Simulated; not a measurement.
# Ba2N (R-3m): from the first guess to the electronic structure

Task: find the zero-pressure cell of Ba2N (R-3m) and describe its electrons.

Computed with an electronic-structure code (DFT r²SCAN, scalar-relativistic, plane waves, PAW (the target; the first runs use scalar-relativistic PBE), unless a step's input says otherwise).

1 further run of the same task is left out (it didn't finish). Runs told in other sessions of the task aren't counted.

## 1. The starting structure

Symmetry: R-3m, No. 166, trigonal system. Conventional cell: a = 4.004 Å, b = 4.004 Å, c = 22.152 Å, α = 90.00°, β = 90.00°, γ = 120.00°. Ba (site symmetry 3m) has 3 N at 2.74 Å in its first shell of neighbours. N (site symmetry -3m) has 6 Ba at 2.74 Å in its first shell of neighbours.

Coordinates:

```
Ba N
1.0
     2.00203    1.15587    7.38412
    -2.00203    1.15587    7.38412
     0.00000   -2.31174    7.38412
Ba N
2 1
Direct
  0.26690 0.26690 0.26690
  0.73310 0.73310 0.73310
  0.00000 0.00000 0.00000
```

## 2. Full relaxation (PBE, 6×6×6 mesh)

File input.yaml:

```yaml
crystal:
  lattice:
    - [2.0020283763, 1.155871622, 7.3841209105]
    - [-2.0020283763, 1.155871622, 7.3841209105]
    - [0.0, -2.3117432439, 7.3841209105]
  atoms:
    - { symbol: Ba, position: [0.2669, 0.2669, 0.2669] }
    - { symbol: Ba, position: [0.7331, 0.7331, 0.7331] }
    - { symbol: "N", position: [0.0, 0.0, 0.0] }
basis:
  ecutwfc: 420
  ecutrho_ratio: 4
kpoints:
  mp_grid: { grid: [6, 6, 6] }
hamiltonian:
  xc: pbe
scf:
  occupations: { method: gaussian, width: 0.05 }
output:
  forces: true
  stress: true
  eigenvalues: true
relax:
  f_tol: 0.03
  max_steps: 60
  cell: { stress_tol: 0.3 }
```

On the command line:

```bash
dft run input.yaml --threads 4 --pin off --max-ram 7168MiB --backend cpu --events-out ev --progress --plain --runs-dir out
```

Log:

```text
Warning: RAYON_NUM_THREADS=4 ignored (pool sized by the plan → 4); use --threads N
basis.fft_grid_basis auto: the FFT boxes are laid along the combinations [[1, 0, -1], [0, 1, -1], [0, 0, 1]] of the cell's own vectors, 4.004, 4.004 and 7.738 Å long. The dense box has 27×27×54 points. Along the cell's own vectors, as sized, it would have 54×54×54, 4.00 times as many. Of the 12 symmetry operations that the crystal satisfies within crystal.symmetry.tolerance (time reversal apart; of a slab, those that keep its plane) the dense box along the cell's own vectors carries 12, and the one as laid loses 8 of those. basis.fft_grid_basis: typed keeps the cell's own vectors: state it where this run's energies or levels are differenced outside the engine with another run's, or held beside a run that keeps those vectors.
Engine: dft, x86_64-unknown-linux-gnu
Pseudopotentials: kind: paw
Pseudopotential: Ba, paw, valence charge 10, recommended cutoff 420 eV (normal), Ba.paw
Pseudopotential: N, paw, valence charge 5, recommended cutoff 420 eV (normal), N.paw
Functional definition: PBE
  parameter kappa = 0.804
  parameter beta = 0.06672455060314922
  exchange = pbe_x(kappa = kappa, mu = beta*pi^2/3)
  correlation = pbe_c(beta = beta)
Crystal: 3 atoms, lattice volume = 102.525 Å³
Basis set: ecut = 420 eV, 1999 PW (Γ), FFT grids on a1−a3, a2−a3, a3, exchange–correlation on 54×54×108 points (8 copies of the dense FFT grid, shifted against one another)
Bands: 17, of which v1, the nominal top of the filled ones, is band 13 counted from 1 (12 counted from 0)
Symmetry: 12 space group operations
Space group: R-3m (ITA 166), of the structure as read, at distance tolerance 4.7e-5 Å
k-points: 32 of 216
Non-local potential: Ba, projectors of the file, l = 0: 3, l = 1: 2, l = 2: 2, l = 3: 2
Non-local potential: N, projectors of the file, l = 0: 2, l = 1: 2, l = 2: 1
PAW form: soft (Blöchl's): semilocal exchange-correlation on the pseudo side does not see the compensation charge
PAW one-centre angular grid: Ba, 194 points (default); XC on 64 Gauss nodes
PAW one-centre angular grid: N, 110 points (default); XC on 64 Gauss nodes
Initial density: superposition of atomic densities (neutral atoms: chi_scale 0, normalization atom), corrected by the library's trained network
Initial wavefunctions: pseudopotential atomic-orbital guess
Functional: x = pbe(κ = 0.804, μ = 0.2195149727645171), c = pbe(β = 0.06672455060314922)
SCF iter   1: F=—  HF=-12284.417063 eV  |F-HF|=—  |Δ(HF+E_count)|=         —  Δρ=4.33e-3  dr2=5.54e-2  ethr=1.77e-3  ⟨swp⟩=7.1  Hψ=3445  notcnv=0
preconditioner: auto → Kerker (q_TF=auto, 2.156 Å⁻¹)  [metal: Δε(μ)=0.046 eV  Ē_g=11.004 eV  σ=0.050 eV  W_gap=0.48  n_scr=22 (ndim 8)  ℏωp=16.8 eV  f_vac=0.000  D(μ)=1.88/eV (n_scr^D=4)]
SCF iter   2: F=—  HF=-12284.409895 eV  |F-HF|=—  |Δ(HF+E_count)|=   7.17e-3  Δρ=2.38e-3  dr2=1.30e-2  ethr=2.22e-4  ⟨swp⟩=2.0  Hψ=1007  notcnv=0  defer=8
SCF iter   3: F=—  HF=-12284.408560 eV  |F-HF|=—  |Δ(HF+E_count)|=   1.34e-3  Δρ=1.03e-3  dr2=9.35e-3  ethr=5.20e-5  ⟨swp⟩=2.0  Hψ=625  notcnv=0  defer=8
SCF iter   4: F=—  HF=-12284.406910 eV  |F-HF|=—  |Δ(HF+E_count)|=   1.65e-3  Δρ=4.23e-4  dr2=1.30e-3  ethr=3.74e-5  ⟨swp⟩=1.7  Hψ=578  notcnv=0  defer=8
SCF iter   5: F=—  HF=-12284.406644 eV  |F-HF|=—  |Δ(HF+E_count)|=   2.67e-4  Δρ=1.49e-4  dr2=9.36e-5  ethr=5.22e-6  ⟨swp⟩=2.2  Hψ=722  notcnv=0  defer=8
SCF iter   6: F=—  HF=-12284.406634 eV  |F-HF|=—  |Δ(HF+E_count)|=   9.19e-6  Δρ=3.63e-5  dr2=4.21e-6  ethr=3.74e-7  ⟨swp⟩=2.3  Hψ=742  notcnv=0  defer=8
SCF iter   7: F=—  HF=-12284.406634 eV  |F-HF|=—  |Δ(HF+E_count)|=   1.02e-7  Δρ=9.08e-6  dr2=1.63e-7  ethr=1.68e-8  ⟨swp⟩=2.6  Hψ=858  notcnv=0  defer=8
SCF iter   8: F=-12284.406634 eV  HF=-12284.406634 eV  |F-HF|=7.49e-9  |Δ(HF+E_count)|=   9.08e-8  Δρ=2.43e-6  dr2=1.21e-8  ethr=4.00e-10  ⟨swp⟩=6.6  Hψ=2838  notcnv=0
SCF 1 converged in 8 iterations: F = -12284.406634 eV  dr2 = 1.21e-8
relax step   1: F+E_penalty+E_count = -12284.40663438 eV  Δ(F+E_penalty+E_count) = +0.000e0 eV  max|allowed force component| = 1.282e-1 eV/Å  Δτ_max = 0.0000 Å  P = +0.979 GPa  Ω = 102.525 Å³  (8 SCF iters, dr2 threshold 1.00e-7 eV, accepted)
Crystal: 3 atoms, lattice volume = 106.518 Å³
Basis set: ecut = 420 eV, 2077 PW (Γ), FFT grids on a1−a3, a2−a3, a3, exchange–correlation on 54×54×108 points (8 copies of the dense FFT grid, shifted against one another)
Initial density: handed on by an earlier stage of this run
Initial wavefunctions: those handed on with the density
iter 1 solved again at ethr=1.72e-3 eV; its pass at ethr=3.10e-3 eV (dr2=4.31e-1 eV) is discarded
SCF iter   1: F=—  HF=-12284.389190 eV  |F-HF|=—  |Δ(HF+E_count)|=         —  Δρ=1.24e-2  dr2=4.26e-1  ethr=1.72e-3  ⟨swp⟩=1.0  Hψ=4171  notcnv=0
preconditioner: auto → Kerker (q_TF=auto, 2.143 Å⁻¹)  [metal: Δε(μ)=0.045 eV  Ē_g=10.826 eV  σ=0.050 eV  W_gap=0.47  n_scr=22 (ndim 8)  ℏωp=16.5 eV  f_vac=0.000  D(μ)=1.06/eV (n_scr^D=2)]
SCF iter   2: F=—  HF=-12284.348928 eV  |F-HF|=—  |Δ(HF+E_count)|=   4.03e-2  Δρ=7.13e-3  dr2=6.74e-2  ethr=1.71e-3  ⟨swp⟩=2.2  Hψ=806  notcnv=0
preconditioner: auto → Resta (q_TF=auto, 2.143 Å⁻¹)  ε∞=3.3  [insulator: Δε(μ)=0.081 eV  Ē_g=10.932 eV  σ=0.050 eV  W_gap=0.75  n_scr=22 (ndim 8)  ℏωp=16.5 eV  f_vac=0.000  D(μ)=0.83/eV (n_scr^D=2)  ε∞_Penn≈3.3]
SCF iter   3: F=—  HF=-12284.333184 eV  |F-HF|=—  |Δ(HF+E_count)|=   1.57e-2  Δρ=1.73e-3  dr2=1.03e-2  ethr=2.70e-4  ⟨swp⟩=2.5  Hψ=974  notcnv=0
SCF iter   4: F=—  HF=-12284.330578 eV  |F-HF|=—  |Δ(HF+E_count)|=   2.61e-3  Δρ=4.18e-4  dr2=4.32e-4  ethr=4.12e-5  ⟨swp⟩=2.3  Hψ=980  notcnv=0
SCF iter   5: F=—  HF=-12284.330545 eV  |F-HF|=—  |Δ(HF+E_count)|=   3.33e-5  Δρ=7.36e-5  dr2=7.88e-6  ethr=1.73e-6  ⟨swp⟩=2.0  Hψ=741  notcnv=0
SCF iter   6: F=—  HF=-12284.330558 eV  |F-HF|=—  |Δ(HF+E_count)|=   1.29e-5  Δρ=2.48e-5  dr2=1.19e-6  ethr=3.15e-8  ⟨swp⟩=2.3  Hψ=918  notcnv=0
SCF iter   7: F=-12284.330559 eV  HF=-12284.330559 eV  |F-HF|=2.20e-9  |Δ(HF+E_count)|=   9.61e-7  Δρ=4.08e-6  dr2=3.49e-8  ethr=1.20e-9  ⟨swp⟩=7.4  Hψ=3206  notcnv=0
SCF 2 converged in 7 iterations: F = -12284.330559 eV  dr2 = 3.49e-8
relax step   2: F+E_penalty+E_count = -12284.33055857 eV  Δ(F+E_penalty+E_count) = +7.608e-2 eV  max|allowed force component| = 8.594e-1 eV/Å  Δτ_max = 0.0795 Å  P = -1.519 GPa  Ω = 106.518 Å³  energy of the carried Pulay correction = -2.109e-3 eV  (7 SCF iters, dr2 threshold 3.00e-7 eV, rejected (line search))
Crystal: 3 atoms, lattice volume = 104.860 Å³
Basis set: ecut = 420 eV, 2035 PW (Γ), FFT grids on a1−a3, a2−a3, a3, exchange–correlation on 54×54×108 points (8 copies of the dense FFT grid, shifted against one another)
iter 1 solved again at ethr=9.35e-4 eV; its pass at ethr=3.10e-3 eV (dr2=2.34e-1 eV) is discarded
SCF iter   1: F=—  HF=-12284.454345 eV  |F-HF|=—  |Δ(HF+E_count)|=         —  Δρ=9.44e-3  dr2=2.39e-1  ethr=9.35e-4  ⟨swp⟩=1.0  Hψ=4108  notcnv=0
preconditioner: auto → Kerker (q_TF=auto, 2.148 Å⁻¹)  [metal: Δε(μ)=0.048 eV  Ē_g=11.157 eV  σ=0.050 eV  W_gap=0.48  n_scr=22 (ndim 8)  ℏωp=16.6 eV  f_vac=0.000  D(μ)=2.33/eV (n_scr^D=16)]
SCF iter   2: F=—  HF=-12284.426726 eV  |F-HF|=—  |Δ(HF+E_count)|=   2.76e-2  Δρ=4.62e-3  dr2=4.10e-2  ethr=9.35e-4  ⟨swp⟩=2.4  Hψ=791  notcnv=0
SCF iter   3: F=—  HF=-12284.421544 eV  |F-HF|=—  |Δ(HF+E_count)|=   5.18e-3  Δρ=1.83e-3  dr2=2.61e-2  ethr=1.64e-4  ⟨swp⟩=2.0  Hψ=895  notcnv=0
SCF iter   4: F=—  HF=-12284.416974 eV  |F-HF|=—  |Δ(HF+E_count)|=   4.57e-3  Δρ=7.81e-4  dr2=5.92e-3  ethr=1.05e-4  ⟨swp⟩=1.5  Hψ=572  notcnv=0
SCF iter   5: F=—  HF=-12284.415675 eV  |F-HF|=—  |Δ(HF+E_count)|=   1.30e-3  Δρ=1.82e-4  dr2=3.45e-4  ethr=2.37e-5  ⟨swp⟩=2.8  Hψ=851  notcnv=0
SCF iter   6: F=—  HF=-12284.415595 eV  |F-HF|=—  |Δ(HF+E_count)|=   8.01e-5  Δρ=4.31e-5  dr2=1.03e-5  ethr=1.38e-6  ⟨swp⟩=2.7  Hψ=872  notcnv=0
SCF iter   7: F=—  HF=-12284.415600 eV  |F-HF|=—  |Δ(HF+E_count)|=   4.72e-6  Δρ=1.23e-5  dr2=3.27e-7  ethr=4.13e-8  ⟨swp⟩=2.4  Hψ=902  notcnv=0
SCF iter   8: F=—  HF=-12284.415600 eV  |F-HF|=—  |Δ(HF+E_count)|=   3.08e-7  Δρ=3.71e-6  dr2=2.91e-8  ethr=1.31e-9  ⟨swp⟩=2.7  Hψ=884  notcnv=0
SCF iter   9: F=—  HF=-12284.415600 eV  |F-HF|=—  |Δ(HF+E_count)|=   2.32e-8  Δρ=1.05e-6  dr2=1.91e-9  ethr=1.16e-10  ⟨swp⟩=2.2  Hψ=883  notcnv=0
SCF iter  10: F=-12284.415600 eV  HF=-12284.415600 eV  |F-HF|=8.19e-11  |Δ(HF+E_count)|=   1.83e-9  Δρ=2.38e-7  dr2=9.51e-11  ethr=4.32e-12  ⟨swp⟩=5.8  Hψ=2543  notcnv=0
SCF 3 converged in 10 iterations: F = -12284.415600 eV  dr2 = 9.51e-11
relax step   3: F+E_penalty+E_count = -12284.41560038 eV  Δ(F+E_penalty+E_count) = -8.966e-3 eV  max|allowed force component| = 1.807e-3 eV/Å  Δτ_max = 0.0028 Å  P = +0.255 GPa  Ω = 104.860 Å³  energy of the carried Pulay correction = -1.243e-3 eV  (10 SCF iters, accepted)
Crystal: 3 atoms, lattice volume = 106.500 Å³
iter 1 solved again at ethr=2.83e-6 eV; its pass at ethr=3.10e-3 eV (dr2=7.07e-4 eV) is discarded
SCF iter   1: F=—  HF=-12284.416514 eV  |F-HF|=—  |Δ(HF+E_count)|=         —  Δρ=8.13e-4  dr2=7.01e-4  ethr=2.83e-6  ⟨swp⟩=2.3  Hψ=4347  notcnv=0
preconditioner: auto → Kerker (q_TF=auto, 2.143 Å⁻¹)  [metal: Δε(μ)=0.030 eV  Ē_g=11.060 eV  σ=0.050 eV  W_gap=0.31  n_scr=22 (ndim 8)  ℏωp=16.5 eV  f_vac=0.000  D(μ)=2.12/eV (n_scr^D=16)]
SCF iter   2: F=—  HF=-12284.416544 eV  |F-HF|=—  |Δ(HF+E_count)|=   2.95e-5  Δρ=4.84e-4  dr2=2.45e-4  ethr=2.80e-6  ⟨swp⟩=1.0  Hψ=544  notcnv=0
SCF iter   3: F=—  HF=-12284.416621 eV  |F-HF|=—  |Δ(HF+E_count)|=   7.69e-5  Δρ=2.94e-4  dr2=1.18e-4  ethr=9.80e-7  ⟨swp⟩=3.0  Hψ=953  notcnv=0
SCF iter   4: F=—  HF=-12284.416615 eV  |F-HF|=—  |Δ(HF+E_count)|=   6.09e-6  Δρ=7.07e-5  dr2=8.95e-6  ethr=4.73e-7  ⟨swp⟩=2.0  Hψ=676  notcnv=0
SCF iter   5: F=—  HF=-12284.416617 eV  |F-HF|=—  |Δ(HF+E_count)|=   2.57e-6  Δρ=2.91e-5  dr2=1.22e-6  ethr=3.58e-8  ⟨swp⟩=2.7  Hψ=862  notcnv=0
SCF iter   6: F=—  HF=-12284.416617 eV  |F-HF|=—  |Δ(HF+E_count)|=   4.53e-8  Δρ=1.38e-5  dr2=5.26e-7  ethr=1.20e-9  ⟨swp⟩=6.6  Hψ=3020  notcnv=0
SCF iter   7: F=-12284.416617 eV  HF=-12284.416617 eV  |F-HF|=1.06e-7  |Δ(HF+E_count)|=   6.18e-8  Δρ=6.79e-6  dr2=1.21e-7  ethr=1.20e-9  ⟨swp⟩=4.2  Hψ=1847  notcnv=0
SCF 4 converged in 7 iterations: F = -12284.416617 eV  dr2 = 1.21e-7
relax step   4: F+E_penalty+E_count = -12284.41661706 eV  Δ(F+E_penalty+E_count) = -1.017e-3 eV  max|allowed force component| = 1.767e-2 eV/Å  Δτ_max = 0.0158 Å  P = +0.009 GPa  Ω = 106.500 Å³  energy of the carried Pulay correction = -2.100e-3 eV  (7 SCF iters, dr2 threshold 3.00e-7 eV, accepted)
Initial wavefunctions: pseudopotential atomic-orbital guess (no wavefunctions were taken with the density)
iter 1 solved again at ethr=1.32e-6 eV; its pass at ethr=3.10e-3 eV (dr2=3.30e-4 eV) is discarded
SCF iter   1: F=—  HF=-12284.419243 eV  |F-HF|=—  |Δ(HF+E_count)|=         —  Δρ=1.05e-4  dr2=2.12e-6  ethr=1.32e-6  ⟨swp⟩=3.2  Hψ=4811  notcnv=0
preconditioner: auto → Kerker (q_TF=auto, 2.143 Å⁻¹)  [metal: Δε(μ)=0.029 eV  Ē_g=11.052 eV  σ=0.050 eV  W_gap=0.30  n_scr=22 (ndim 8)  ℏωp=16.5 eV  f_vac=0.000  D(μ)=2.11/eV (n_scr^D=16)]
SCF iter   2: F=—  HF=-12284.419256 eV  |F-HF|=—  |Δ(HF+E_count)|=   1.29e-5  Δρ=5.42e-5  dr2=1.07e-6  ethr=8.48e-9  ⟨swp⟩=2.0  Hψ=878  notcnv=0
SCF iter   3: F=—  HF=-12284.419257 eV  |F-HF|=—  |Δ(HF+E_count)|=   1.82e-6  Δρ=2.64e-5  dr2=1.16e-7  ethr=4.29e-9  ⟨swp⟩=2.0  Hψ=645  notcnv=0
SCF iter   4: F=—  HF=-12284.419258 eV  |F-HF|=—  |Δ(HF+E_count)|=   5.99e-7  Δρ=1.37e-6  dr2=5.68e-9  ethr=4.62e-10  ⟨swp⟩=2.0  Hψ=891  notcnv=0
SCF iter   5: F=—  HF=-12284.419258 eV  |F-HF|=—  |Δ(HF+E_count)|=  9.64e-11  Δρ=5.75e-7  dr2=1.29e-9  ethr=4.32e-12  ⟨swp⟩=5.8  Hψ=2414  notcnv=0
SCF iter   6: F=-12284.419258 eV  HF=-12284.419258 eV  |F-HF|=6.73e-11  |Δ(HF+E_count)|=  1.53e-10  Δρ=1.98e-7  dr2=1.12e-10  ethr=4.32e-12  ⟨swp⟩=4.0  Hψ=1641  notcnv=0
SCF 5 converged in 6 iterations: F = -12284.419258 eV  dr2 = 1.12e-10
relax step   5: F+E_penalty+E_count = -12284.41925796 eV  Δ(F+E_penalty+E_count) = -2.641e-3 eV  max|allowed force component| = 1.737e-2 eV/Å  Δτ_max = 0.0000 Å  P = +0.046 GPa  Ω = 106.500 Å³  stress off target by 1.22e-1 GPa  SCF on the basis re-selected at this cell (its energy is not comparable with the rows above)  (6 SCF iters)
basis re-selected at this cell: Δ(F+E_penalty+E_count) = -2.641e-3 eV, ΔP = +0.038 GPa vs the last step (what re-selecting the basis moved, of the pressure what is left beyond the Pulay correction that the steps carried, after the strain that the cell walked since its last selection, with what the two solves' SCF thresholds leave and, on support functions, any second-order correction that the steps lacked; it is no measure of the basis error at this ecutwfc). This SCF's stress stands 1.22e-1 GPa from its target on what of the cell is left free (relax.cell.stress_tol is 3.00e-1 GPa) and its largest allowed force component is 1.74e-2 eV/Å (relax.f_tol is 3.00e-2 eV/Å): within both
SCF converged after 6 iterations
Free energy (F): -12284.419258 eV
Harris-Foulkes:  -12284.419258 eV  (|F-HF|=6.73e-11)
Internal energy: -12284.416624 eV  (E = F + TS)
E sigma→0 (E₀):  -12284.417941 eV
Entropy (-TS):   -0.002634 eV (-0.878 meV/atom)
Fermi energy:    7.685514 eV
--- Per-component energies (eV) ---
  E_band       = -115.813392
  E_kinetic    = 465.295125
  E_local      = -1248.052667  (includes V_loc(G=0)·N_el)
  E_nonlocal   = 160.307931
  E_hartree    = 472.278191
  E_xc         = -396.594991
  E_vxc        = -348.172283  (∫ρ·V_xc dr)
  E_paw        = -10578.285679  (= ΣΔE_a)
  E_vpaw       = -89.748295  (= ΣTr[D̂ρ^β])
  E_aug_tail   = 0.000085  (compensation charges beyond the density's cutoff)
  E_ewald      = -1159.364619
  E_smearing   = -0.002634  (= −TS)
  E_closure    = 0.000000  (closes the sum)
  Σ components = -12284.419258   (vs F -12284.419258, Δ=0.00e0)
--- Forces (eV/Å), atoms counted from 1 ---
  atom   1  Ba    -0.00000000    -0.00000000    -0.01737286
  atom   2  Ba     0.00000000     0.00000000     0.01737286
  atom   3  N      0.00000000     0.00000000    -0.00000000
  max |Σ_I F_I| component: 2.89e-19 eV/Å
--- Stress (GPa, compression-positive) ---
        0.008163       0.000000      -0.000000
        0.000000       0.008163       0.000000
       -0.000000       0.000000       0.122272
  P = ⅓ Tr σ = 0.0462 GPa (0.462 kbar)
--- Band table (eV; the first three rows and the last of 32) ---
  k-point 0: bands = ["-20.4986", "-20.3348", "-6.8987", "-5.3179", "-5.3179", "-5.2369", "-5.2023", "-5.2023", "-3.4866", "4.9235", "5.7119", "5.7119", "6.2207", "9.3911", "9.6346", "10.1168", "10.1168"]
  k-point 1: bands = ["-20.4623", "-20.3182", "-6.8661", "-5.6570", "-5.4556", "-5.4119", "-5.2245", "-5.2154", "-3.3781", "5.2573", "5.5010", "5.8271", "6.9550", "8.8796", "9.6236", "9.9182", "10.4776"]
  k-point 2: bands = ["-20.3825", "-20.2903", "-6.9583", "-6.1034", "-5.6769", "-5.5680", "-5.2935", "-5.2763", "-3.3981", "5.3791", "5.9913", "6.0847", "7.5304", "8.2646", "9.4458", "10.1000", "10.4967"]
  k-point 31: bands = ["-20.4954", "-20.3382", "-6.8547", "-5.3295", "-5.3146", "-5.3146", "-5.2057", "-5.2057", "-3.4415", "4.8249", "5.7168", "5.7168", "6.9923", "8.0911", "9.8442", "10.1798", "10.1798"]
--- Relaxed structure (4 steps of the walk, 3 accepted, 1 SCFs on fresh bases) ---
  F+E_penalty+E_count = -12284.41925796 eV   max|allowed force component| = 1.737e-2 eV/Å   (the final SCF, on the basis selected at the relaxed cell)
  cell:  # Å, volume = 106.4998 Å³
    - [2.016060026278211, 1.1639727988912416, 7.563998654551778]
    - [-2.016060026278211, 1.1639727988912416, 7.563998654551778]
    - [-5.566012444000397e-34, -2.3279455977312664, 7.563998654559659]
  atoms:
    - { symbol: Ba, position: [0.2677396062638929, 0.2677396062638929, 0.2677396062638929] }
    - { symbol: Ba, position: [0.7322603937361069, 0.7322603937361069, 0.7322603937361067] }
    - { symbol: N, position: [-5.2205822527082726e-20, -5.22058225270829e-20, -5.2205822527301963e-20] }
```

It took 1.9 s on 4 threads of AMD EPYC 9R45 (Zen 5), shared host; peak memory 0.48 GiB.

Step by step:

| step | energy from step 1 (meV/atom) | largest force component (eV/Å) | pressure (GPa) | volume (Å³/atom) |
| --- | --- | --- | --- | --- |
| 1 | 0.0 | 0.128 | 0.98 | 34.175 |
| 2 | 25.4 | 0.859 | -1.52 | 35.506 |
| 3 | -3.0 | 0.002 | 0.25 | 34.953 |
| 4 | -3.3 | 0.018 | 0.01 | 35.500 |
| 5 | -4.2 | 0.017 | 0.05 | 35.500 |

Step 1 is the start. Step 2 was tried and not accepted. Step 5 repeats the geometry before it on a plane-wave basis chosen anew for the final cell, which shifts the energy by -0.9 meV/atom. The run keeps the 12 symmetry operations that it found, so it can't reach a distortion that breaks them.

Result: volume 35.500 Å³/atom, pressure 0.05 GPa, no gap.

[end of part 1 of 3]
